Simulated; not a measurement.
# CrTe2 (P-3m1): from the listed cell to zero pressure, part 2 of 2

Aim: the volume at which the pressure of CrTe2 (P-3m1) vanishes.

DFT PBE, scalar-relativistic, plane waves, PAW. Earlier steps stand in the parts before. The runs add the D3(BJ) dispersion term to the functional named.

### Step 3. The same volume, run 2

The input, input.yaml:

```yaml
crystal:
  lattice:
    - [3.7467471084, 0.0, 0.0]
    - [-1.8733735542, 3.2447781774, 0.0]
    - [0.0, 0.0, 5.9409774353]
  atoms:
    - { symbol: Cr, position: [0.0, 0.0, 0.5], spin: 2.85 }
    - { symbol: Te, position: [0.3333333333, 0.6666666667, 0.2381744508] }
    - { symbol: Te, position: [0.6666666667, 0.3333333333, 0.7618255492] }
basis:
  ecutwfc: 420
  ecutrho_ratio: 4
kpoints:
  mp_grid: { grid: [10, 10, 6] }
hamiltonian:
  xc: pbe
  dispersion: d3bj
scf:
  occupations: { method: gaussian, width: 0.05 }
output:
  forces: true
  stress: true
  eigenvalues: true
  populations: true
magnetization:
  spin_polarized: true
relax:
  f_tol: 0.01
  max_steps: 30
  cell: { stress_tol: 0.04 }
```

Run with:

```bash
dft run input.yaml --threads 2 --pin off --max-ram 5120MiB --backend cpu --events-out ev --progress --plain --runs-dir out
```

Output:

```text
Warning: RAYON_NUM_THREADS=2 ignored (pool sized by the plan → 2); use --threads N
Engine: dft, x86_64-unknown-linux-gnu
Pseudopotentials: kind: paw
Pseudopotential: Cr, paw, valence charge 14, recommended cutoff 420 eV (normal), Cr.paw
Pseudopotential: Te, paw, valence charge 16, recommended cutoff 420 eV (normal), Te.paw
Functional definition: PBE
  parameter kappa = 0.804
  parameter beta = 0.06672455060314922
  exchange = pbe_x(kappa = kappa, mu = beta*pi^2/3)
  correlation = pbe_c(beta = beta)
Crystal: 3 atoms, lattice volume = 72.227 Å³
Basis set: ecut = 420 eV, 1411 PW (Γ), exchange–correlation on 54×54×80 points (8 copies of the dense FFT grid, shifted against one another)
Bands: 30, of which v1, the nominal top of the filled ones, is band 23 counted from 1 (22 counted from 0)
Symmetry: 12 space group operations
Space group: P-3m1 (ITA 164), of the structure as read, at distance tolerance 4.2e-5 Å
Magnetic group: BNS 164.85 (UNI 1315), of the structure as read, at distance tolerance 4.2e-5 Å
k-points: 72 of 600
Non-local potential: Cr, projectors of the file, l = 0: 3, l = 1: 2, l = 2: 3, l = 3: 1
Non-local potential: Te, projectors of the file, l = 0: 2, l = 1: 2, l = 2: 2, l = 3: 2
PAW form: soft (Blöchl's): semilocal exchange-correlation on the pseudo side does not see the compensation charge
PAW one-centre angular grid: Cr, 590 points (default); XC on 64 Gauss nodes
PAW one-centre angular grid: Te, 590 points (default); XC on 64 Gauss nodes
Initial density: superposition of atomic densities (chi_scale 0.1, normalization cell)
Starting moments: Σ|m| = 2.85 μB on 1 of 3 sites
Initial wavefunctions: pseudopotential atomic-orbital guess
Functional: x = pbe(κ = 0.804, μ = 0.2195149727645171), c = pbe(β = 0.06672455060314922)
SCF iter   1: F=—  HF=-17340.548441 eV  |F-HF|=—  |Δ(HF+E_count)|=         —  Δρ=4.18e-2 (↑4.18e-2 ↓3.32e-2)  dr2=3.91e0  dr2_m=9.42e-2  M=2.290 μB ∫|m|=2.867 μB  β_m=0.30  ethr=3.10e-3  ⟨swp⟩=6.5  Hψ=18535  notcnv=0
Mixer restart at iter 1: flushing history
preconditioner: auto → Kerker (q_TF=auto, 2.531 Å⁻¹)  [metal: Δε(μ)=0.014 eV  Ē_g=8.365 eV  σ=0.050 eV  W_gap=0.16  n_scr=22 (ndim 8)  ℏωp=18.5 eV  f_vac=0.000  D(μ)=1.74/eV (n_scr^D=8)]
spin=Collinear: Kerker preconditioning applied to the charge; magnetization (m = ρ↑ − ρ↓) channel mixes plain (no charge-response kernel on spin).
SCF iter   2: F=—  HF=-17339.981795 eV  |F-HF|=—  |Δ(HF+E_count)|=   5.67e-1  Δρ=2.03e-2 (↑1.60e-2 ↓2.03e-2)  dr2=8.54e-1  dr2_m=5.72e-2  M=2.336 μB ∫|m|=2.963 μB  β_m=0.40  ethr=3.10e-3  ⟨swp⟩=2.6  Hψ=9529  notcnv=0  defer=306
SCF iter   3: F=—  HF=-17339.798168 eV  |F-HF|=—  |Δ(HF+E_count)|=   1.84e-1  Δρ=1.04e-2 (↑1.04e-2 ↓9.52e-3)  dr2=1.76e-1  dr2_m=3.81e-2  M=2.373 μB ∫|m|=3.061 μB  β_m=0.70  ethr=1.86e-3  ⟨swp⟩=2.0  Hψ=5851  notcnv=0  defer=308
SCF iter   4: F=—  HF=-17339.805275 eV  |F-HF|=—  |Δ(HF+E_count)|=         —  Δρ=6.63e-3 (↑6.63e-3 ↓2.29e-3)  dr2=6.40e-2  dr2_m=1.13e-2  M=2.418 μB ∫|m|=3.237 μB  β_m=0.70  ethr=3.82e-4  ⟨swp⟩=2.3  Hψ=7415  notcnv=0  defer=311
Mixer restart at iter 4: flushing history
SCF iter   5: F=—  HF=-17339.797742 eV  |F-HF|=—  |Δ(HF+E_count)|=   7.53e-3  Δρ=1.47e-3 (↑1.38e-3 ↓1.47e-3)  dr2=1.65e-2  dr2_m=9.03e-5  M=2.402 μB ∫|m|=3.225 μB  β_m=0.72  ethr=1.39e-4  ⟨swp⟩=2.2  Hψ=5482  notcnv=0  defer=311
SCF iter   6: F=—  HF=-17339.796670 eV  |F-HF|=—  |Δ(HF+E_count)|=   1.07e-3  Δρ=1.61e-3 (↑1.61e-3 ↓6.91e-4)  dr2=8.07e-3  dr2_m=5.47e-4  M=2.410 μB ∫|m|=3.247 μB  β_m=0.72  ethr=3.59e-5  ⟨swp⟩=2.0  Hψ=8721  notcnv=0  defer=308
SCF iter   7: F=—  HF=-17339.795557 eV  |F-HF|=—  |Δ(HF+E_count)|=   1.11e-3  Δρ=1.18e-3 (↑1.18e-3 ↓3.73e-4)  dr2=1.92e-3  dr2_m=1.48e-4  M=2.400 μB ∫|m|=3.242 μB  β_m=0.86  ethr=1.76e-5  ⟨swp⟩=2.0  Hψ=5608  notcnv=0  defer=308
SCF iter   8: F=—  HF=-17339.795850 eV  |F-HF|=—  |Δ(HF+E_count)|=   2.93e-4  Δρ=2.46e-4 (↑2.46e-4 ↓1.21e-4)  dr2=1.03e-4  dr2_m=6.51e-6  M=2.403 μB ∫|m|=3.248 μB  β_m=0.93  ethr=4.18e-6  ⟨swp⟩=2.0  Hψ=8024  notcnv=0  defer=308
SCF iter   9: F=—  HF=-17339.795886 eV  |F-HF|=—  |Δ(HF+E_count)|=   3.67e-5  Δρ=1.44e-4 (↑1.44e-4 ↓6.37e-5)  dr2=5.35e-5  dr2_m=1.42e-6  M=2.404 μB ∫|m|=3.248 μB  β_m=0.97  ethr=2.23e-7  ⟨swp⟩=2.0  Hψ=5330  notcnv=0  defer=308
SCF iter  10: F=—  HF=-17339.795894 eV  |F-HF|=—  |Δ(HF+E_count)|=   7.80e-6  Δρ=4.27e-5 (↑4.27e-5 ↓2.40e-5)  dr2=4.54e-6  dr2_m=8.22e-8  M=2.403 μB ∫|m|=3.248 μB  β_m=0.98  ethr=1.16e-7  ⟨swp⟩=2.0  Hψ=5266  notcnv=0  defer=308
SCF iter  11: F=—  HF=-17339.795895 eV  |F-HF|=—  |Δ(HF+E_count)|=   5.65e-7  Δρ=6.02e-6 (↑5.99e-6 ↓6.02e-6)  dr2=1.37e-7  dr2_m=2.22e-10  M=2.403 μB ∫|m|=3.247 μB  β_m=0.97  ethr=9.88e-9  ⟨swp⟩=2.0  Hψ=5278  notcnv=0  defer=308
SCF iter  12: F=—  HF=-17339.795895 eV  |F-HF|=—  |Δ(HF+E_count)|=   4.39e-8  Δρ=6.84e-6 (↑6.84e-6 ↓4.28e-6)  dr2=1.44e-7  dr2_m=1.53e-9  M=2.403 μB ∫|m|=3.247 μB  β_m=0.98  ethr=2.97e-10  ⟨swp⟩=2.0  Hψ=7018  notcnv=0  defer=308
SCF iter  13: F=—  HF=-17339.795895 eV  |F-HF|=—  |Δ(HF+E_count)|=   1.09e-8  Δρ=6.25e-7 (↑6.25e-7 ↓3.81e-7)  dr2=5.38e-10  dr2_m=6.36e-11  M=2.403 μB ∫|m|=3.247 μB  β_m=0.99  ethr=2.97e-10  ⟨swp⟩=2.0  Hψ=5133  notcnv=0  defer=308
SCF iter  14: F=-17339.795895 eV  HF=-17339.795895 eV  |F-HF|=1.82e-9  |Δ(HF+E_count)|=  5.46e-10  Δρ=7.75e-7 (↑7.75e-7 ↓4.60e-7)  dr2=1.99e-9  dr2_m=1.97e-11  M=2.403 μB ∫|m|=3.247 μB  ethr=1.17e-12  ⟨swp⟩=7.2  Hψ=16328  notcnv=0
SCF 1 converged in 14 iterations: F = -17339.795895 eV  dr2 = 1.99e-9
relax step   1: F+E_penalty+E_count = -17339.79589471 eV  Δ(F+E_penalty+E_count) = +0.000e0 eV  max|allowed force component| = 2.358e-3 eV/Å  Δτ_max = 0.0000 Å  P = +0.007 GPa  Ω = 72.227 Å³  (14 SCF iters, dr2 threshold 1.00e-7 eV, accepted)
Initial density: handed on by an earlier stage of this run
Starting moments: Σ|m| = 2.85 μB on 1 of 3 sites; this step starts from the density that it was given
Initial wavefunctions: pseudopotential atomic-orbital guess (no wavefunctions were taken with the density)
iter 1 solved again at ethr=1.54e-7 eV; its pass at ethr=3.10e-3 eV (dr2=7.10e-5 eV) is discarded
SCF iter   1: F=—  HF=-17339.795894 eV  |F-HF|=—  |Δ(HF+E_count)|=         —  Δρ=3.73e-7 (↑3.73e-7 ↓2.26e-7)  dr2=2.50e-10  dr2_m=1.57e-11  M=2.403 μB ∫|m|=3.247 μB  β_m=0.65  ethr=1.54e-7  ⟨swp⟩=3.7  Hψ=29489  notcnv=0
eigensolver tolerance schedule: the retry pair's looser diagonalisation over-reported the residual by 284202.58 of it (diagonalisation noise at an unbounded share of the residual, at the tolerance the schedule requests for it); recorded, not acted on — ethr = c·dr2/N_el stays at c = 1.0e-1
preconditioner: auto → none  [metal: Δε(μ)=0.027 eV  Ē_g=8.197 eV  σ=0.050 eV  W_gap=0.29  n_scr=2 (ndim 8)  ℏωp=18.5 eV  f_vac=0.009  D(μ)=1.31/eV (n_scr^D=2)]
SCF iter   2: F=—  HF=-17339.795895 eV  |F-HF|=—  |Δ(HF+E_count)|=   9.32e-7  Δρ=5.44e-7 (↑5.44e-7 ↓2.71e-7)  dr2=8.86e-10  dr2_m=3.60e-11  M=2.403 μB ∫|m|=3.247 μB  β_m=0.30  ethr=1.00e-12  ⟨swp⟩=4.0  Hψ=11567  notcnv=0
SCF iter   3: F=—  HF=-17339.795895 eV  |F-HF|=—  |Δ(HF+E_count)|=  1.86e-10  Δρ=2.54e-7 (↑2.54e-7 ↓1.17e-7)  dr2=1.19e-10  dr2_m=8.91e-12  M=2.403 μB ∫|m|=3.247 μB  β_m=0.65  ethr=1.00e-12  ⟨swp⟩=2.7  Hψ=6806  notcnv=0
SCF iter   4: F=—  HF=-17339.795895 eV  |F-HF|=—  |Δ(HF+E_count)|=  1.09e-11  Δρ=8.87e-8 (↑8.87e-8 ↓4.57e-8)  dr2=1.93e-11  dr2_m=5.28e-13  M=2.403 μB ∫|m|=3.247 μB  β_m=0.66  ethr=1.00e-12  ⟨swp⟩=1.8  Hψ=5272  notcnv=0
SCF iter   5: F=—  HF=-17339.795895 eV  |F-HF|=—  |Δ(HF+E_count)|=  2.18e-11  Δρ=6.38e-8 (↑6.38e-8 ↓5.65e-8)  dr2=3.10e-11  dr2_m=2.59e-13  M=2.403 μB ∫|m|=3.247 μB  β_m=0.58  ethr=1.00e-12  ⟨swp⟩=1.5  Hψ=4444  notcnv=0
SCF iter   6: F=—  HF=-17339.795895 eV  |F-HF|=—  |Δ(HF+E_count)|=  7.28e-12  Δρ=5.77e-8 (↑5.77e-8 ↓3.35e-8)  dr2=9.34e-12  dr2_m=3.05e-13  M=2.403 μB ∫|m|=3.247 μB  β_m=0.79  ethr=1.00e-12  ⟨swp⟩=1.0  Hψ=4320  notcnv=0
SCF iter   7: F=-17339.795895 eV  HF=-17339.795895 eV  |F-HF|=7.28e-12  |Δ(HF+E_count)|=    0.00e0  Δρ=4.16e-8 (↑4.16e-8 ↓2.25e-8)  dr2=6.26e-12  dr2_m=7.55e-14  M=2.403 μB ∫|m|=3.247 μB  ethr=1.00e-12  ⟨swp⟩=5.0  Hψ=17365  notcnv=0
SCF 2 converged in 7 iterations: F = -17339.795895 eV  dr2 = 6.26e-12
relax step   2: F+E_penalty+E_count = -17339.79589471 eV  Δ(F+E_penalty+E_count) = -1.655e-9 eV  max|allowed force component| = 2.366e-3 eV/Å  Δτ_max = 0.0000 Å  P = +0.007 GPa  Ω = 72.227 Å³  stress off target by 1.21e-2 GPa  SCF on the basis re-selected at this cell (its energy is not comparable with the rows above)  (7 SCF iters)
basis re-selected at this cell: Δ(F+E_penalty+E_count) = -1.655e-9 eV, ΔP = +0.000 GPa vs the last step (what re-selecting the basis moved, of the pressure what is left beyond the Pulay correction that the steps carried, after the strain that the cell walked since its last selection, with what the two solves' SCF thresholds leave and, on support functions, any second-order correction that the steps lacked; it is no measure of the basis error at this ecutwfc). This SCF's stress stands 1.21e-2 GPa from its target on what of the cell is left free (relax.cell.stress_tol is 4.00e-2 GPa) and its largest allowed force component is 2.37e-3 eV/Å (relax.f_tol is 1.00e-2 eV/Å): within both
SCF converged after 7 iterations
Magnetization: 2.4033 μB (24.2016 up, 21.7984 down)
Absolute magnetization: 3.2514 μB (∫|ρ↑−ρ↓|, with the PAW one-centre terms)
Spin contamination: 0.2329 ħ² per cell (⟨S²⟩ above its minimum at these occupations)
Per-site moments (μB) at R_I (Å): [(2.589422717875415, 1.0990590543005239), (-0.12814404532414847, 1.0990590543005239), (-0.12814404532414878, 1.0990590543005239)]
Free energy (F): -17339.795895 eV
Harris-Foulkes:  -17339.795895 eV  (|F-HF|=7.28e-12)
Internal energy: -17339.794255 eV  (E = F + TS)
E sigma→0 (E₀):  -17339.795075 eV
Entropy (-TS):   -0.001640 eV (-0.547 meV/atom)
Fermi energy:    11.446798 eV
--- Per-component energies (eV) ---
  E_band       = -678.790664
  E_kinetic    = 705.523534
  E_local      = -4060.298101  (includes V_loc(G=0)·N_el)
  E_nonlocal   = -537.354897
  E_hartree    = 2302.173798
  E_xc         = -388.233564
  E_vxc        = -386.441446  (∫ρ·V_xc dr)
  E_paw        = -10523.342048  (= ΣΔE_a)
  E_vpaw       = -1004.567239  (= ΣTr[D̂ρ^β])
  E_aug_tail   = 0.000011  (compensation charges beyond the density's cutoff)
  E_ewald      = -4836.624487
  E_disp       = -1.638501  (pairwise vdW)
  E_smearing   = -0.001640  (= −TS)
  E_closure    = -0.000000  (closes the sum)
  Σ components = -17339.795895   (vs F -17339.795895, Δ=0.00e0)
--- Forces (eV/Å), atoms counted from 1 ---
  atom   1  Cr    -0.00000000    -0.00000000     0.00000000
  atom   2  Te     0.00000000    -0.00000000    -0.00236614
  atom   3  Te     0.00000000     0.00000000     0.00236614
  max |Σ_I F_I| component: 1.05e-30 eV/Å
--- Stress (GPa, compression-positive) ---
        0.012083      -0.000000      -0.000000
       -0.000000       0.012083       0.000000
        0.000000       0.000000      -0.003241
  P = ⅓ Tr σ = 0.0070 GPa (0.070 kbar)
--- Band table (eV; the first three rows and the last of 144) ---
  k-point 0 ↑: bands = ["-60.9331", "-32.3105", "-32.3105", "-32.3067", "-25.1310", "-25.1310", "-25.1229", "-25.1229", "-25.1141", "-25.1141", "-25.1095", "-25.1075", "-25.1075", "-25.1068", "-1.3904", "0.8435", "5.7801", "8.9588", "8.9588", "10.2645", "10.2645", "10.4061", "12.7187", "12.7187", "13.1947", "13.9683", "13.9683", "16.4128", "18.1874", "18.9830"]
  k-point 1 ↑: bands = ["-60.9331", "-32.3105", "-32.3105", "-32.3067", "-25.1304", "-25.1304", "-25.1233", "-25.1233", "-25.1139", "-25.1139", "-25.1094", "-25.1080", "-25.1080", "-25.1069", "-1.2924", "0.5975", "6.2003", "8.9766", "8.9766", "10.2612", "10.2612", "10.3255", "12.5727", "12.5727", "12.6113", "14.1511", "14.1511", "16.5223", "18.5873", "18.8756"]
  k-point 2 ↑: bands = ["-60.9331", "-32.3105", "-32.3105", "-32.3067", "-25.1286", "-25.1286", "-25.1244", "-25.1244", "-25.1134", "-25.1134", "-25.1091", "-25.1091", "-25.1090", "-25.1072", "-1.0080", "0.0600", "7.2265", "9.0134", "9.0134", "9.8957", "10.2547", "10.2547", "11.6685", "12.3437", "12.3437", "14.4642", "14.4642", "16.8155", "18.6490", "18.6539"]
  k-point 71 ↓: bands = ["-58.2382", "-29.7052", "-29.6432", "-29.6413", "-25.1568", "-25.1537", "-25.1530", "-25.1523", "-25.1447", "-25.1443", "-25.1435", "-25.1419", "-25.1305", "-25.1301", "0.8867", "0.9385", "6.8933", "6.9444", "7.8959", "8.1139", "10.2306", "10.3324", "13.0783", "13.2787", "13.4373", "14.5670", "14.9679", "17.7266", "17.8516", "18.7729"]
--- Relaxed structure (1 steps of the walk, 1 accepted, 1 SCFs on fresh bases) ---
  F+E_penalty+E_count = -17339.79589471 eV   max|allowed force component| = 2.366e-3 eV/Å   (the final SCF, on the basis selected at the relaxed cell)
  cell:  # Å, volume = 72.2266 Å³
    - [3.7467471083825132, 0.0, 0.0]
    - [-1.8733735541912566, 3.244778177415144, 0.0]
    - [0.0, 0.0, 5.9409774353]
  atoms:
    - { symbol: Cr, position: [0.0, 0.0, 0.5] }
    - { symbol: Te, position: [0.3333333333333333, 0.6666666666666666, 0.2381744508] }
    - { symbol: Te, position: [0.6666666666666666, 0.3333333333333333, 0.7618255492000001] }
--- Löwdin populations: 3 sites ---
  site symbol       q [e]    m [muB]
     0     Cr     13.6951     2.8801
     1     Te     16.0581    -0.2456
     2     Te     16.0581    -0.2456
  spilling = 0.004102 (of n_electrons = 46.000000)
```

Wall time 18 s (2 threads of Intel Xeon Platinum 8375C at 2.90GHz (Ice Lake), shared host); peak memory 0.59 GiB.

The steps of the relaxation:

```
step  energy from step 1 (meV/atom)  largest force component (eV/Å)  pressure (GPa)  volume (Å³/atom)
   1                            0.0                           0.002            0.01            24.076
   2                            0.0                           0.002            0.01            24.076
```

Step 1 is the start. Step 2 repeats the geometry before it on a plane-wave basis chosen anew for the final cell, which leaves the energy as it was.

Result: volume 24.076 Å³/atom, pressure 0.01 GPa, no gap, moments in the atoms' spheres Cr 2.59; Te -0.13 μB.

### Step 4. The runs together

```
run  functional  volume (Å³/atom)  pressure (GPa)  energy from the first of its functional (meV/atom)   k mesh
  1         PBE            24.076            0.01                                                 0.0  10×10×6
  2         PBE            24.076            0.01                                                 0.0  10×10×6
```

### Step 5. Results

The summary covers parts 1 to 2. Changes of volume or cell count from the first structure of part 1.

| quantity | value |
| --- | --- |
| volume | 24.076 Å³/atom |
| pressure | 0.01 GPa |
| conventional cell | a = 3.747 Å, b = 3.747 Å, c = 5.941 Å, α = 90.00°, β = 90.00°, γ = 120.00° |
| gap on the mesh | none (metal) |
| moments in the spheres | Cr 2.59; Te -0.13 μB |

**Reading.** The volume went from 26.71 to 24.08 Å³/atom (-9.9 %), where 0.01 GPa is left. Only the order of the starting moments is followed; others weren't tried in this session. Spin–orbit coupling is left out, though the cell holds Te; it can open a gap where p bands cross.
